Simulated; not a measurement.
**EuIn2Rh (Cmcm): the equilibrium volume**

Aim: the volume at which the pressure of EuIn2Rh (Cmcm) vanishes.

Program: an electronic-structure code. Level of theory: DFT PBEsol, scalar-relativistic, plane waves, PAW. These are calculated values, not measurements.

13 further runs of the same task are left out: 5 that didn't finish, 8 set aside as unsound or not needed. Runs told in other sessions of the task aren't counted.

## (1) Starting point

The structure is orthorhombic, space group Cmcm (No. 63). The conventional cell has a = 4.420 Å, b = 10.482 Å, c = 8.033 Å, α = 90.00°, β = 90.00°, γ = 90.00°. Eu (site symmetry m2m) has 3 Rh at 2.90 to 3.22 Å in its first shell of neighbours. In (site symmetry m) is surrounded by 3 Rh at 2.80 to 2.81 Å and 4 In at 3.14 to 3.28 Å. Rh (site symmetry m2m) is surrounded by 6 In at 2.80 to 2.81 Å and 3 Eu at 2.90 to 3.22 Å.

Structure file:

```cif
data_structure
_symmetry_space_group_name_H-M 'Cmcm'
_symmetry_Int_Tables_number 63
_cell_length_a 4.4199
_cell_length_b 10.4823
_cell_length_c 8.0327
_cell_angle_alpha 90.000
_cell_angle_beta 90.000
_cell_angle_gamma 90.000
_cell_volume 372.16
loop_
_atom_site_label
_atom_site_type_symbol
_atom_site_symmetry_multiplicity
_atom_site_Wyckoff_symbol
_atom_site_fract_x
_atom_site_fract_y
_atom_site_fract_z
_atom_site_occupancy
Eu1 Eu 4 c 0.50000 0.43765 0.75000 1
In1 In 8 f 0.00000 0.34893 0.05225 1
Rh1 Rh 4 c 0.50000 0.28529 0.25000 1
```

The moments start at Eu 7.00 μB.

## (2) The first run (PBEsol, 4×4×2 mesh)

Input file input.yaml:

```yaml
crystal:
  lattice:
    - [2.20995444, -5.24116977, 0.0]
    - [2.20995444, 5.24116977, 0.0]
    - [0.0, 0.0, 8.03268417]
  atoms:
    - { symbol: Eu, position: [0.06234754, 0.93765246, 0.25], spin: 7.0 }
    - { symbol: Eu, position: [0.93765246, 0.06234754, 0.75], spin: 7.0 }
    - { symbol: In, position: [0.651075, 0.348925, 0.55225449] }
    - { symbol: In, position: [0.348925, 0.651075, 0.44774551] }
    - { symbol: In, position: [0.651075, 0.348925, 0.94774551] }
    - { symbol: In, position: [0.348925, 0.651075, 0.05225449] }
    - { symbol: Rh, position: [0.2147073, 0.7852927, 0.75] }
    - { symbol: Rh, position: [0.7852927, 0.2147073, 0.25] }
basis:
  ecutwfc: 420
kpoints:
  mp_grid: { grid: [4, 4, 2] }
hamiltonian:
  xc: pbesol
scf:
  occupations: { method: gaussian, width: 0.1 }
  lower_state_search: "off"
output:
  forces: true
  stress: true
  eigenvalues: true
  populations: true
  hubbard: { sites: [{ species: Eu, l: f }] }
magnetization:
  spin_polarized: true
```

The run is started by

```console
> dft run input.yaml --threads 8 --pin off --max-ram 14336MiB --backend cpu --events-out ev --progress --plain --runs-dir out
```

The log of the run:

```text
Warning: RAYON_NUM_THREADS=8 ignored (pool sized by the plan → 8); use --threads N
Eu: projections on atomic orbitals take those of the free atom [Kr 4d10] 4f7 5s2 5p6 5d0 6s2, of charge +0.00 (hamiltonian.pseudopotentials.projection_atoms); the dataset's partial waves leave at most 1.0e-3 of an orbital's norm unspanned inside its sphere
Engine: dft, aarch64-unknown-linux-gnu
Pseudopotentials: kind: paw
Pseudopotential: Eu, paw, valence charge 17, recommended cutoff 420 eV (normal), Eu.paw
Pseudopotential: In, paw, valence charge 13, recommended cutoff 420 eV (normal), In.paw
Pseudopotential: Rh, paw, valence charge 17, recommended cutoff 420 eV (normal), Rh.paw
Functional definition: PBEsol
  exchange = pbesol_x
  correlation = pbesol_c
Crystal: 8 atoms, lattice volume = 186.081 Å³
Basis set: ecut = 420 eV, 3689 PW (Γ), exchange–correlation on 80×80×108 points (8 copies of the dense FFT grid, shifted against one another)
Bands: 81, of which v1, the nominal top of the filled ones, is band 60 counted from 1 (59 counted from 0)
Symmetry: 8 space group operations
Space group: Cmcm (ITA 63), of the structure as read, at distance tolerance 5.7e-5 Å
Magnetic group: BNS 63.457 (UNI 555), of the structure as read, at distance tolerance 5.7e-5 Å
k-points: 14 of 32
Non-local potential: Eu, projectors of the file, l = 0: 3, l = 1: 2, l = 2: 2, l = 3: 3
Non-local potential: In, projectors of the file, l = 0: 2, l = 1: 2, l = 2: 2, l = 3: 2
Non-local potential: Rh, projectors of the file, l = 0: 3, l = 1: 2, l = 2: 2, l = 3: 1
PAW form: soft (Blöchl's): semilocal exchange-correlation on the pseudo side does not see the compensation charge
PAW frozen core: Eu, regenerated for the run's functional, and the local potential with it (the file was generated under x = pbe(κ = 0.804, μ = 0.2195149727645171), c = pbe(β = 0.06672455060314922))
PAW frozen core: In, regenerated for the run's functional, and the local potential with it (the file was generated under x = pbe(κ = 0.804, μ = 0.2195149727645171), c = pbe(β = 0.06672455060314922))
PAW frozen core: Rh, regenerated for the run's functional, and the local potential with it (the file was generated under x = pbe(κ = 0.804, μ = 0.2195149727645171), c = pbe(β = 0.06672455060314922))
PAW one-centre angular grid: Eu, 590 points (default); XC on 64 Gauss nodes
PAW one-centre angular grid: In, 590 points (default); XC on 64 Gauss nodes
PAW one-centre angular grid: Rh, 590 points (default); XC on 64 Gauss nodes
Initial density: superposition of atomic densities (chi_scale 0.1, normalization cell)
Starting moments: Σ|m| = 14 μB on 2 of 8 sites
Initial wavefunctions: pseudopotential atomic-orbital guess
Functional: x = pbesol(κ = 0.804, μ = 0.12345679012345678), c = pbesol(β = 0.046)
SCF iter   1: F=—  HF=-52109.836217 eV  |F-HF|=—  |Δ(HF+E_count)|=         —  Δρ=2.11e-1 (↑2.11e-1 ↓1.58e-1)  dr2=9.22e0  dr2_m=5.73e1  M=14.796 μB ∫|m|=15.154 μB  β_m=1.00  ethr=3.10e-3  ⟨swp⟩=6.1  Hψ=8096  notcnv=0  defer=2
preconditioner: auto → Kerker (q_TF=auto, 2.536 Å⁻¹)  [metal: Δε(μ)=0.076 eV  Ē_g=11.203 eV  σ=0.100 eV  W_gap=0.40  n_scr=54 (ndim 8)  ℏωp=27.2 eV  f_vac=0.000  D(μ)=4.89/eV (n_scr^D=26)]
spin=Collinear: Kerker preconditioning applied to the charge; magnetization (m = ρ↑ − ρ↓) channel mixes plain (no charge-response kernel on spin).
SCF iter   2: F=—  HF=-52096.281643 eV  |F-HF|=—  |Δ(HF+E_count)|=    1.36e1  Δρ=1.97e-2 (↑1.90e-2 ↓1.97e-2)  dr2=1.85e0  dr2_m=3.99e-1  M=13.862 μB ∫|m|=14.350 μB  β_m=1.00  ethr=3.10e-3  ⟨swp⟩=3.3  Hψ=5421  notcnv=0  defer=243
SCF iter   3: F=—  HF=-52102.393434 eV  |F-HF|=—  |Δ(HF+E_count)|=    6.11e0  Δρ=1.94e-2 (↑1.94e-2 ↓9.36e-3)  dr2=1.71e0  dr2_m=9.99e-2  M=13.914 μB ∫|m|=14.451 μB  β_m=1.00  ethr=1.54e-3  ⟨swp⟩=2.6  Hψ=3639  notcnv=0  defer=243
SCF iter   4: F=—  HF=-52107.983531 eV  |F-HF|=—  |Δ(HF+E_count)|=    5.59e0  Δρ=1.65e-1 (↑1.65e-1 ↓1.24e-2)  dr2=5.31e1  dr2_m=1.17e1  M=10.853 μB ∫|m|=11.237 μB  β_m=0.30  ethr=1.43e-3  ⟨swp⟩=4.3  Hψ=5688  notcnv=0  defer=274
SCF iter   5: F=—  HF=-52109.899741 eV  |F-HF|=—  |Δ(HF+E_count)|=    1.92e0  Δρ=1.65e-2 (↑1.65e-2 ↓1.64e-2)  dr2=6.43e-2  dr2_m=4.46e-1  M=13.685 μB ∫|m|=14.100 μB  β_m=1.00  ethr=1.43e-3  ⟨swp⟩=3.9  Hψ=4900  notcnv=0  defer=246
SCF iter   6: F=—  HF=-52110.452410 eV  |F-HF|=—  |Δ(HF+E_count)|=   5.53e-1  Δρ=4.03e-3 (↑4.03e-3 ↓1.44e-3)  dr2=4.22e-2  dr2_m=6.23e-3  M=13.734 μB ∫|m|=14.189 μB  β_m=1.00  ethr=5.36e-5  ⟨swp⟩=2.9  Hψ=4116  notcnv=0  defer=247
SCF iter   7: F=—  HF=-52111.618518 eV  |F-HF|=—  |Δ(HF+E_count)|=    1.17e0  Δρ=4.68e-3 (↑4.68e-3 ↓1.72e-3)  dr2=6.73e-2  dr2_m=5.01e-3  M=13.742 μB ∫|m|=14.214 μB  β_m=0.30  ethr=3.52e-5  ⟨swp⟩=2.6  Hψ=3844  notcnv=0  defer=247
Mixer restart at iter 7: flushing history
spin-set hold released at iteration 7 (site moments contracting): the magnetisation degrees of freedom join the quasi-Newton model from the next iteration; the mixer history was flushed
SCF iter   8: F=—  HF=-52112.167274 eV  |F-HF|=—  |Δ(HF+E_count)|=   5.49e-1  Δρ=7.41e-3 (↑7.41e-3 ↓1.86e-3)  dr2=7.58e-2  dr2_m=3.42e-2  M=13.636 μB ∫|m|=14.037 μB  β_m=0.43  ethr=3.52e-5  ⟨swp⟩=3.1  Hψ=4091  notcnv=0  defer=249
SCF iter   9: F=—  HF=-52112.717013 eV  |F-HF|=—  |Δ(HF+E_count)|=   5.50e-1  Δρ=2.23e-2 (↑2.23e-2 ↓2.51e-3)  dr2=1.07e0  dr2_m=1.86e-1  M=13.878 μB ∫|m|=14.428 μB  β_m=0.22  ethr=3.52e-5  ⟨swp⟩=3.4  Hψ=4206  notcnv=0  defer=247  recentre
SCF iter  10: F=—  HF=-52112.598239 eV  |F-HF|=—  |Δ(HF+E_count)|=   1.19e-1  Δρ=1.38e-3 (↑1.00e-3 ↓1.38e-3)  dr2=8.16e-3  dr2_m=5.93e-4  M=13.708 μB ∫|m|=14.150 μB  β_m=0.35  ethr=3.52e-5  ⟨swp⟩=3.4  Hψ=4412  notcnv=0  defer=255
SCF iter  11: F=—  HF=-52112.674365 eV  |F-HF|=—  |Δ(HF+E_count)|=   7.61e-2  Δρ=3.14e-3 (↑3.14e-3 ↓7.62e-4)  dr2=1.24e-2  dr2_m=6.24e-3  M=13.670 μB ∫|m|=14.087 μB  β_m=0.68  ethr=6.80e-6  ⟨swp⟩=2.4  Hψ=3897  notcnv=0  defer=255
SCF iter  12: F=—  HF=-52112.674319 eV  |F-HF|=—  |Δ(HF+E_count)|=   4.62e-5  Δρ=1.26e-3 (↑1.26e-3 ↓2.43e-4)  dr2=2.45e-3  dr2_m=9.01e-4  M=13.683 μB ∫|m|=14.110 μB  β_m=0.84  ethr=6.80e-6  ⟨swp⟩=1.6  Hψ=2221  notcnv=0  defer=255
SCF iter  13: F=—  HF=-52112.674199 eV  |F-HF|=—  |Δ(HF+E_count)|=   1.21e-4  Δρ=1.32e-4 (↑1.32e-4 ↓4.17e-5)  dr2=5.52e-5  dr2_m=7.47e-6  M=13.692 μB ∫|m|=14.125 μB  β_m=0.87  ethr=2.05e-6  ⟨swp⟩=1.2  Hψ=2063  notcnv=0  defer=255
SCF iter  14: F=—  HF=-52112.674320 eV  |F-HF|=—  |Δ(HF+E_count)|=   1.21e-4  Δρ=9.17e-5 (↑9.17e-5 ↓4.93e-5)  dr2=3.89e-5  dr2_m=2.74e-6  M=13.694 μB ∫|m|=14.129 μB  β_m=0.70  ethr=4.60e-8  ⟨swp⟩=2.1  Hψ=3053  notcnv=0  defer=255
SCF iter  15: F=—  HF=-52112.674315 eV  |F-HF|=—  |Δ(HF+E_count)|=   5.01e-6  Δρ=2.14e-5 (↑2.14e-5 ↓7.70e-6)  dr2=1.66e-6  dr2_m=1.76e-7  M=13.693 μB ∫|m|=14.128 μB  β_m=0.85  ethr=3.24e-8  ⟨swp⟩=2.0  Hψ=2280  notcnv=0  defer=255
SCF iter  16: F=—  HF=-52112.674314 eV  |F-HF|=—  |Δ(HF+E_count)|=   1.33e-7  Δρ=2.25e-5 (↑2.25e-5 ↓2.10e-6)  dr2=1.06e-6  dr2_m=2.08e-7  M=13.693 μB ∫|m|=14.128 μB  β_m=0.93  ethr=1.38e-9  ⟨swp⟩=2.1  Hψ=3466  notcnv=0  defer=255
SCF iter  17: F=—  HF=-52112.674314 eV  |F-HF|=—  |Δ(HF+E_count)|=   3.37e-8  Δρ=1.35e-5 (↑1.35e-5 ↓1.20e-6)  dr2=3.93e-7  dr2_m=7.49e-8  M=13.693 μB ∫|m|=14.128 μB  β_m=0.61  ethr=8.87e-10  ⟨swp⟩=1.0  Hψ=2014  notcnv=0  defer=255
SCF iter  18: F=-52112.674314 eV  HF=-52112.674314 eV  |F-HF|=6.11e-9  |Δ(HF+E_count)|=   2.85e-8  Δρ=1.65e-6 (↑1.65e-6 ↓4.29e-7)  dr2=7.44e-9  dr2_m=1.06e-9  M=13.693 μB ∫|m|=14.128 μB  ethr=8.33e-11  ⟨swp⟩=11.2  Hψ=11039  notcnv=0
SCF 1 converged in 18 iterations: F = -52112.674314 eV  dr2 = 7.44e-9
SCF converged after 18 iterations
Magnetization: 13.6930 μB (66.8465 up, 53.1535 down)
Absolute magnetization: 14.1302 μB (∫|ρ↑−ρ↓|, with the PAW one-centre terms)
Spin contamination: 0.1992 ħ² per cell (⟨S²⟩ above its minimum at these occupations)
Per-site moments (μB) at R_I (Å): [(6.659201994915697, 1.1979754479331541), (6.659201994915698, 1.1979754479331541), (-0.005309390219331396, 1.155876906900213), (-0.00530939021933299, 1.1558769069002133), (-0.00530939021933149, 1.155876906900213), (-0.005309390219332436, 1.1558769069002133), (-0.06875458832081896, 1.155876906900213), (-0.0687545883208207, 1.1558769069002133)]
Free energy (F): -52112.674314 eV
Harris-Foulkes:  -52112.674314 eV  (|F-HF|=6.11e-9)
Internal energy: -52112.653781 eV  (E = F + TS)
E sigma→0 (E₀):  -52112.664048 eV
Entropy (-TS):   -0.020533 eV (-2.567 meV/atom)
Fermi energy:    13.118758 eV
--- Per-component energies (eV) ---
  E_band       = -345.042957
  E_kinetic    = 2835.938729
  E_local      = -12329.832259  (includes V_loc(G=0)·N_el)
  E_nonlocal   = 3127.861356
  E_hartree    = 4791.815491
  E_xc         = -1652.661891
  E_vxc        = -1367.547310  (∫ρ·V_xc dr)
  E_paw        = -35952.687188  (= ΣΔE_a)
  E_vpaw       = -2195.100535  (= ΣTr[D̂ρ^β])
  E_aug_tail   = 0.001785  (compensation charges beyond the density's cutoff)
  E_ewald      = -12935.759476
  E_core_change = 2.669672  (= ΣΔE_core)
  E_smearing   = -0.020533  (= −TS)
  E_closure    = 0.000000  (closes the sum)
  Σ components = -52112.674314   (vs F -52112.674314, Δ=0.00e0)
--- Forces (eV/Å), atoms counted from 1 ---
  atom   1  Eu     0.00000000     0.00009621     0.00000000
  atom   2  Eu     0.00000000    -0.00009621     0.00000000
  atom   3  In     0.00000000     0.06307234    -0.02574486
  atom   4  In     0.00000000    -0.06307234     0.02574486
  atom   5  In     0.00000000     0.06307234     0.02574486
  atom   6  In     0.00000000    -0.06307234    -0.02574486
  atom   7  Rh     0.00000000    -0.17545245     0.00000000
  atom   8  Rh     0.00000000     0.17545245     0.00000000
  max |Σ_I F_I| component: 2.78e-17 eV/Å
--- Stress (GPa, compression-positive) ---
       -4.019029       0.000000       0.000000
        0.000000      -2.967965       0.000000
        0.000000       0.000000      -3.948777
  P = ⅓ Tr σ = -3.6453 GPa (-36.453 kbar)
--- Band table (eV; the first three rows and the last of 28) ---
  k-point 0 ↑: bands = ["-64.5652", "-64.5652", "-32.5685", "-32.5678", "-32.5438", "-32.5438", "-32.4568", "-32.4567", "-28.1098", "-28.1060", "-6.9861", "-6.8734", "-6.8731", "-6.8717", "-6.8262", "-6.8147", "-1.3166", "-1.3080", "-1.2993", "-1.2930", "-1.2373", "-1.2161", "-1.2159", "-1.2156", "-1.1984", "-1.1641", "-1.1322", "-1.1214", "-1.0934", "-1.0793", "-1.0659", "-1.0581", "-0.9996", "-0.9749", "-0.9585", "-0.9419", "4.4643", "6.6083", "7.3471", "9.7392", "10.0394", "10.2588", "10.3074", "10.3549", "10.6871", "11.1226", "11.2016", "11.3452", "11.4276", "11.8198", "11.9337", "12.3105", "12.5212", "12.7020", "12.7642", "12.7684", "12.7695", "12.7989", "12.8000", "12.8180", "12.8319", "12.8327", "12.9127", "12.9154", "12.9430", "12.9956", "13.2605", "13.7362", "13.8167", "14.2708", "14.4274", "14.5161", "14.5365", "15.0374", "15.8140", "16.0989", "16.6921", "17.4092", "17.9394", "18.1785", "18.3482"]
  k-point 1 ↑: bands = ["-64.5652", "-64.5652", "-32.5682", "-32.5682", "-32.5438", "-32.5438", "-32.4567", "-32.4567", "-28.1079", "-28.1079", "-6.9354", "-6.9354", "-6.8672", "-6.8672", "-6.8204", "-6.8204", "-1.3130", "-1.3130", "-1.2692", "-1.2692", "-1.2522", "-1.2522", "-1.2193", "-1.2193", "-1.1923", "-1.1923", "-1.1216", "-1.1216", "-1.0843", "-1.0843", "-1.0368", "-1.0368", "-0.9990", "-0.9990", "-0.9572", "-0.9572", "5.1387", "5.1387", "8.9857", "8.9857", "9.9890", "9.9890", "10.6789", "10.6789", "10.8188", "10.8188", "11.2224", "11.2224", "11.7268", "11.7268", "12.0591", "12.0591", "12.7483", "12.7483", "12.8096", "12.8096", "12.8113", "12.8113", "12.8236", "12.8236", "12.8370", "12.8370", "12.9134", "12.9134", "12.9265", "12.9265", "13.1362", "13.1362", "13.3733", "13.3733", "14.6687", "14.6687", "15.4009", "15.4009", "16.4852", "16.4852", "16.7384", "16.7384", "17.7518", "17.7518", "17.8708"]
  k-point 2 ↑: bands = ["-64.5652", "-64.5652", "-32.5683", "-32.5678", "-32.5443", "-32.5443", "-32.4569", "-32.4568", "-28.1083", "-28.1045", "-6.9798", "-6.8759", "-6.8743", "-6.8707", "-6.8642", "-6.8511", "-1.3253", "-1.3083", "-1.2797", "-1.2747", "-1.2550", "-1.2234", "-1.2185", "-1.1773", "-1.1629", "-1.1580", "-1.1532", "-1.1173", "-1.1139", "-1.0768", "-1.0650", "-1.0339", "-1.0197", "-1.0041", "-0.9510", "-0.9421", "5.1167", "6.8446", "7.7104", "9.1172", "9.7229", "10.1936", "10.2271", "10.3811", "10.8971", "10.9126", "11.0357", "11.2504", "11.2556", "11.6273", "11.8865", "12.0338", "12.4574", "12.6707", "12.7388", "12.7725", "12.8019", "12.8052", "12.8074", "12.8099", "12.8252", "12.8321", "12.8416", "12.8680", "12.8941", "12.9347", "13.0856", "13.1851", "13.5260", "13.6143", "14.3025", "14.9271", "15.0480", "15.3995", "15.4546", "16.7900", "17.4555", "17.4913", "17.6453", "17.8006", "18.3708"]
  k-point 13 ↓: bands = ["-64.6192", "-64.6192", "-32.6122", "-32.6122", "-32.5928", "-32.5928", "-32.5320", "-32.5320", "-25.0954", "-25.0954", "-4.7301", "-4.7301", "-4.6654", "-4.6654", "-4.5716", "-4.5716", "-1.3585", "-1.3585", "-1.3278", "-1.3278", "-1.2806", "-1.2806", "-1.2312", "-1.2312", "-1.2010", "-1.2010", "-1.0933", "-1.0933", "-1.0636", "-1.0636", "-1.0096", "-1.0096", "-0.9674", "-0.9674", "-0.9158", "-0.9158", "6.0463", "6.0463", "7.5397", "7.5397", "10.0924", "10.0924", "10.5684", "10.5684", "10.9306", "10.9306", "11.1723", "11.1723", "11.2903", "11.2903", "12.6138", "12.6138", "13.9845", "13.9845", "14.0339", "14.0339", "15.6088", "15.6088", "16.5111", "16.5111", "16.9153", "16.9153", "16.9290", "16.9290", "17.2194", "17.2194", "17.2395", "17.2395", "17.3883", "17.3883", "17.4390", "17.4390", "17.6432", "17.6432", "17.6970", "17.6970", "18.1615", "18.1615", "18.1805", "18.1805", "18.7017"]
--- Löwdin populations: 8 sites ---
  site symbol       q [e]    m [muB]
     0     Eu     16.9071     6.9389
     1     Eu     16.9071     6.9389
     2     In     13.0332    -0.0121
     3     In     13.0332    -0.0121
     4     In     13.0332    -0.0121
     5     In     13.0332    -0.0121
     6     Rh     16.9283    -0.0750
     7     Rh     16.9283    -0.0750
  spilling = 0.001635 (of n_electrons = 120.000000)
--- Occupation matrices: 2 shells (Löwdin-built; ε = 2.00e-2, provisional) ---
  Eu0 f_4F: site group C2v (mm2)
  Eu0 f_4F up     Tr n = 6.7603  λ = 0.925 0.959 0.959 0.971 0.978 0.984 0.984  [x(x2-3y2) 0.89 B1(1.00) | 6× z3 0.17 A1(0.33)]
  Eu0 f_4F dn     Tr n = 0.0371  λ = 0.003 0.003 0.003 0.006 0.007 0.007 0.008  [7× z3 0.14 A1(0.29)]
  Eu1 f_4F: site group C2v (mm2)
  Eu1 f_4F up     Tr n = 6.7603  λ = 0.925 0.959 0.959 0.971 0.978 0.984 0.984  [x(x2-3y2) 0.89 B1(1.00) | 6× z3 0.17 A1(0.33)]
  Eu1 f_4F dn     Tr n = 0.0371  λ = 0.003 0.003 0.003 0.006 0.007 0.007 0.008  [7× z3 0.14 A1(0.29)]
  Tr n, λ and their labels are of the run-group-symmetrised matrices; stabiliser: 8 of 16 elements of G0×{1,Θ} (closed), max defect 8.7e-16 at τ = 4.2e-3
```

Wall time 6 s (8 threads of Arm Neoverse V2, shared host); peak memory 1.1 GiB.

In short: volume 23.260 Å³/atom, pressure -3.65 GPa, a metal on this mesh, spin moments in the atoms' spheres Eu 6.66; Rh -0.07 μB.

[end of part 1 of 2]
